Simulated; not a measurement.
# WNH+ (quartet): inputs that go wrong at a displaced geometry (v1)

2 inputs are run for WNH+ (quartet) as typed; the log has to tell whether the result can be used and what must change.

Computed with an electronic-structure code, Gaussian basis. Level: the settings change from run to run.

13 further runs of the same task are left out: 6 that didn't finish, 7 set aside as unsound or not needed.

## 1. The geometry

The geometry is a PBE0/def2-TZVP stationary point (not a proven minimum) with its atoms shifted at random (size 0.040 Å). No spin-orbit coupling is included. Elements past krypton take def2 core potentials.

3 atoms, charge 1, spin multiplicity 4.

Atoms are counted from 1 here; the program's logs count them from 0.

Bond lengths: W1–N2 1.692 Å, N2–H3 1.063 Å. Angles: W1–N2–H3 175.4°.

Coordinates:

```
atom    x (Å)    y (Å)    z (Å)
  W1  -0.0154  -0.0090   1.4817
  N2  -0.0163  -0.0252  -0.2105
  H3   0.0317   0.0342  -1.2712
```

## 2. Attempt 1

File in.yaml:

```yaml
crystal:
  periodic: [false, false, false]
  atoms:
    - {symbol: W, position_ang: [-0.015433, -0.009008, 1.481698]}
    - {symbol: N, position_ang: [-0.016266, -0.025151, -0.210475]}
    - {symbol: H, position_ang: [0.031698, 0.034159, -1.271223]}
basis:
  gaussian: {orbitals: def2-mTZVP}
total_charge: 1
magnetization: {spin_polarized: false, initial_magnetization: 3}
hamiltonian: {pseudopotentials: {relativity: none}}
correlation: {active_space: {ras: {orbitals: [4, 3, 46], electrons: 11, max_holes: 2, max_particles: 2}, fixed_orbitals: true}}
scf: {lower_state_search: light}
charge: 1
```

Launch:

```
$ dft run in.yaml --threads 1 --pin off --events-out ev --progress --plain --max-ram 2393MiB
```

Log:

```text
Error: YAML parse error: error: line 14 column 1: unknown field `charge`, expected one of crystal, accuracy, basis, kpoints, hamiltonian, magnetization, projection, total_charge, correlation, batch, efield, external_charges, scf, relax, neb, saddle, md, ramp, phonons, dielectric, real_time, elastic, magnetic_configurations, gw, evaluate, workflow, output, checkpoint, execution
  --> <input>:14:1
   |
12 | correlation: {active_space: {ras: {orbitals: [4, 3, 46], electron…
13 | scf: {lower_state_search: light}
14 | charge: 1
   | ^ unknown field `charge`, expected one of crystal, accuracy, basis, kpoints, hamiltonian, magnetization, projection, total_charge, correlation, batch, efield, external_charges, scf, relax, neb, saddle, md, ramp, phonons, dielectric, real_time, elastic, magnetic_configurations, gw, evaluate, workflow, output, checkpoint, execution
```

Run time: 0.03 s. Hardware: 1 thread of Intel Xeon 6975P-C, shared host.

Diagnosis: The run was refused. The input holds a key that the program doesn't read here. 

## 3. Attempt 2

File in.yaml:

```yaml
crystal:
  periodic: [false, false, false]
  atoms:
    - {symbol: W, position_ang: [-0.015433, -0.009008, 1.481698]}
    - {symbol: N, position_ang: [-0.016266, -0.025151, -0.210475]}
    - {symbol: H, position_ang: [0.031698, 0.034159, -1.271223]}
basis:
  gaussian: {orbitals: def2-SVP}
total_charge: 1
magnetization: {spin_polarized: false, initial_magnetization: 3}
correlation: {method: fic_mrcisd_q, electrons: valence, active_space: {window: {electrons: 2, orbitals: 1}}}
```

Same command.

Log:

```text
Functional definition: HF
  name "HF"
  cite "Fock, Z. Phys. 61, 126 (1930) doi:10.1007/BF01340294"
  parent pbe
  exchange = exact_x
  correlation = 0
512 factors; integrals over basis functions are off by at most 9.7e-4 eV
mean field evaluation 1: about -3283.9603 eV, gradient 6.9e1 eV
mean field evaluation 2: about -3283.9681 eV, gradient 6.9e1 eV
mean field evaluation 4: about -3294.1957 eV, gradient 6.5e0 eV
mean field evaluation 8: about -3294.3551 eV, gradient 2.3e-1 eV
mean field evaluation 16: about -3293.8222 eV, gradient 9.5e0 eV
mean field evaluation 32: about -3290.9584 eV, gradient 1.6e0 eV
mean field evaluation 64: about -3289.0714 eV, gradient 2.3e0 eV
mean field -3294.35543681 eV, -121.0653293083 hartree, gradient 2.7e-6 eV, S^2 3.750000; 4 other end points of the search recorded, 0 dependent functions left out
reference -3294.35543681 eV, -121.0653293083 hartree; 12, 9 occupied and 39, 42 virtual orbitals, 512 factors
Error: 2 electrons in 1 orbitals form no window around the highest filled level of the reference
```

Wall time 0.69 s (1 thread of Intel Xeon 6975P-C, shared host).

Diagnosis: The run stopped with an error. The active window can't be built from these electrons and orbitals. Cure: choose counts that fit the spin, the electrons and the basis.

## 4. How the runs ended

```
attempt                   level                ended                                                               cause    time
      1         CISD/def2-mTZVP              refused            the input holds a key that the program doesn't read here  0.03 s
      2  MRCISD+Q(2,1)/def2-SVP  stopped by an error  the active window can't be built from these electrons and orbitals  0.69 s
```

1 refused, 1 stopped by an error.
